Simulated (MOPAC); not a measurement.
# MNDOD run of C8H10O (2,4-Dimethylphenol)

We compute a geometry optimisation of C8H10O (2,4-Dimethylphenol). 

Program for the calculation: MOPAC 23.2.5.

8 further runs of the same task are left out: 2 that didn't finish, 6 set aside as unsound or not needed.

**The experiment to reproduce.**

From CRC Handbook of Chemistry and Physics, for the gas at 298.15 K: heat of formation -39.1 kcal/mol.

How close the calculation comes is told below.

## 1. The molecule

C8H10O: 19 atoms, total charge 0, spin state singlet. SMILES: `Cc1ccc(O)c(C)c1`. All atoms were displaced at random from a relaxed shape. The run starts from this shape.

Some bond lengths: C1–C2 1.501 Å, C2–C3 1.396 Å, C3–C4 1.393 Å, C4–C5 1.413 Å, C5–O6 1.375 Å, C5–C7 1.385 Å, C7–C8 1.510 Å, C2–C9 1.381 Å, C7–C9 1.411 Å, C1–H10 1.112 Å, C1–H11 1.091 Å, C1–H12 1.068 Å, C3–H13 1.070 Å, C4–H14 1.045 Å, O6–H15 0.970 Å, C8–H16 1.121 Å. Some angles: C1–C2–C3 120.8°, C1–C2–C9 119.3°, C3–C2–C9 119.8°, C2–C3–C4 120.4°, C3–C4–C5 119.1°, C4–C5–O6 116.0°, C4–C5–C7 121.2°, O6–C5–C7 122.7°, C5–C7–C8 121.0°, C5–C7–C9 118.3°.

## 2. A structure relaxation at MNDOD

The input, input.mop:

```
GNORM=0.02 DISP GRADIENTS EF CYCLES=300 MULLIK MNDOD AUX(PRECISION=6) T=10M THREADS=1
MNDOD optimise
Cc1ccc(O)c(C)c1
C      2.596249    -1.022620    -0.577036
C      1.297343    -0.278791    -0.459432
C      1.115551     0.947941    -1.099466
C     -0.076649     1.651587    -0.946898
C     -1.091942     1.111664    -0.125142
O     -2.256166     1.839668    -0.048407
C     -0.933549    -0.115487     0.497374
C     -2.039569    -0.709239     1.336055
C      0.281618    -0.808931     0.311107
H      3.077867    -0.809011    -1.556752
H      2.433530    -2.099284    -0.504413
H      3.275437    -0.724525     0.191466
H      1.894855     1.358026    -1.707315
H     -0.239889     2.564532    -1.427436
H     -2.876860     1.376460     0.536335
H     -2.289243    -0.028950     2.191278
H     -2.934206    -0.872166     0.770709
H     -1.728477    -1.657988     1.760908
H      0.417960    -1.728398     0.817896
```

Launch:

```console
mopac input.mop
```

input.out:

```text
MOPAC v23.2.5
MNDOD CALCULATION RESULTS
[...]
 *  GNORM      - EXIT WHEN GRADIENT NORM DROPS BELOW 0.020
[...]
           Empirical Formula: C8 H10 O  =    19 atoms
      MOLECULAR POINT GROUP   :   C1
[...]
 CYCLE:     1 TIME:   0.008 TIME LEFT: 10.00M  GRAD.:   146.078 HEAT: -31.34050
[...]
 CYCLE:    51 TIME:   0.004 TIME LEFT: 10.00M  GRAD.:     0.062 HEAT: -40.17845
[...]
     SCF FIELD WAS ACHIEVED
[...]
                              SUM =        -40.17845 KCAL/MOL = FINAL HEAT OF FORMATION
          TOTAL ENERGY            =      -1487.13695 EV
          ELECTRONIC ENERGY       =      -6802.11582 EV
          CORE-CORE REPULSION     =       5314.97887 EV
          COSMO AREA              =        166.73 SQUARE ANGSTROMS
          COSMO VOLUME            =        163.34 CUBIC ANGSTROMS
          GRADIENT NORM           =          0.06164          =       0.01414 PER ATOM
          IONIZATION POTENTIAL    =          8.796900 EV
          HOMO LUMO ENERGIES (EV) =         -8.797  0.103
          NO. OF FILLED LEVELS    =         24
          MOLECULAR WEIGHT        =        122.1664         POINT GROUP:  C1
[...]
                             CARTESIAN COORDINATES
   1    C        2.616547557    -1.033994741    -0.599559967
   2    C        1.317643089    -0.288779161    -0.454712806
   3    C        1.118340518     0.958007711    -1.093166326
   4    C       -0.082249798     1.659687043    -0.948875766
   5    C       -1.132086278     1.126544309    -0.148054739
   6    O       -2.250021746     1.894501803    -0.080303313
   7    C       -0.964705818    -0.128270136     0.512858905
   8    C       -2.027670165    -0.754172736     1.376588265
   9    C        0.267985723    -0.800873053     0.335596594
  10    H        3.106591337    -0.827656253    -1.573389070
  11    H        2.475026555    -2.132639282    -0.535813167
  12    H        3.325832967    -0.738698678     0.203214620
  13    H        1.906634092     1.391426655    -1.712175510
[...]
              NET ATOMIC CHARGES AND DIPOLE CONTRIBUTIONS
  ATOM NO.   TYPE          CHARGE      No. of ELECS.   s-Pop       p-Pop
    1          C           0.087516        3.9125     1.20662     2.70586
    2          C          -0.143241        4.1432     1.20415     2.93910
    3          C          -0.002493        4.0025     1.20901     2.79348
    4          C          -0.096518        4.0965     1.20675     2.88976
    5          C           0.137134        3.8629     1.19595     2.66692
    6          O          -0.250016        6.2500     1.80391     4.44611
    7          C          -0.187919        4.1879     1.20442     2.98350
    8          C           0.083717        3.9163     1.20680     2.70948
    9          C           0.017291        3.9827     1.20905     2.77366
   10          H          -0.005496        1.0055     1.00550
   11          H          -0.006218        1.0062     1.00622
   12          H          -0.004333        1.0043     1.00433
[...]
 DIPOLE           X         Y         Z       TOTAL
 POINT-CHG.     0.035    -0.351     0.197     0.404
 HYBRID        -0.317    -0.481     0.426     0.717
 SUM           -0.282    -0.832     0.624     1.078
[...]
 * JOB ENDED NORMALLY *
[...]
```

It took 0.32 s on 1 thread of Arm Neoverse N1, shared host.

The path in brief:

```
step  energy from the first frame kept (eV)  largest force (eV/Å)
   0                                 0.0000                2.5241
   3                                -0.2065                2.2927
   6                                -0.3306                0.9135
   9                                -0.3606                0.4474
  12                                -0.3748                0.3607
  15                                -0.3808                0.1685
  18                                -0.3820                0.0821
  21                                -0.3828                0.0700
  24                                -0.3831                0.0448
  27                                -0.3832                0.0326
  30                                -0.3832                0.0058
  33                                -0.3832                0.0088
  36                                -0.3832                0.0036
  39                                -0.3833                0.0020
  42                                -0.3833                0.0010
  45                                -0.3833                0.0019
  48                                -0.3832                0.0024
  50                                -0.3832                0.0012
```

After the run. Some bond lengths: C1–C2 1.504 Å, C2–C3 1.415 Å, C3–C4 1.398 Å, C4–C5 1.424 Å, C5–O6 1.358 Å, C5–C7 1.428 Å, C7–C8 1.506 Å, C2–C9 1.410 Å, C7–C9 1.415 Å, C1–H10 1.110 Å, C1–H11 1.110 Å, C1–H12 1.111 Å, C3–H13 1.092 Å, C4–H14 1.091 Å, O6–H15 0.946 Å, C8–H16 1.111 Å. Some angles: C1–C2–C3 121.0°, C1–C2–C9 121.1°, C3–C2–C9 117.9°, C2–C3–C4 121.1°, C3–C4–C5 120.2°, C4–C5–O6 115.0°, C4–C5–C7 120.2°, O6–C5–C7 124.8°, C5–C7–C8 123.2°, C5–C7–C9 117.5°.

## 3. Results

Level: MNDOD.

| quantity | value |
| --- | --- |
| total energy at the end | -54.65127 Eh |
| dipole moment | 1.08 D |
| HOMO energy | -8.80 eV |
| LUMO energy | 0.10 eV |
| HOMO–LUMO gap | 8.90 eV |
| heat of formation | -40.2 kcal/mol |

**Reading.** At the final geometry: Some bond lengths: C1–C2 1.504 Å, C2–C3 1.415 Å, C3–C4 1.398 Å, C4–C5 1.424 Å, C5–O6 1.358 Å, C5–C7 1.428 Å, C7–C8 1.506 Å, C2–C9 1.410 Å, C7–C9 1.415 Å, C1–H10 1.110 Å, C1–H11 1.110 Å, C1–H12 1.111 Å, C3–H13 1.092 Å, C4–H14 1.091 Å, O6–H15 0.946 Å, C8–H16 1.111 Å. Some angles: C1–C2–C3 121.0°, C1–C2–C9 121.1°, C3–C2–C9 117.9°, C2–C3–C4 121.1°, C3–C4–C5 120.2°, C4–C5–O6 115.0°, C4–C5–C7 120.2°, O6–C5–C7 124.8°, C5–C7–C8 123.2°, C5–C7–C9 117.5°. The optimisation took 50 steps and changed the energy by -0.383 eV. Mulliken charges run from -0.33 on O6 to +0.24 on H15. The measured heat of formation at 298 K is -39.1 kcal/mol (CRC Handbook of Chemistry and Physics); the method is off by -1.0 kcal/mol.
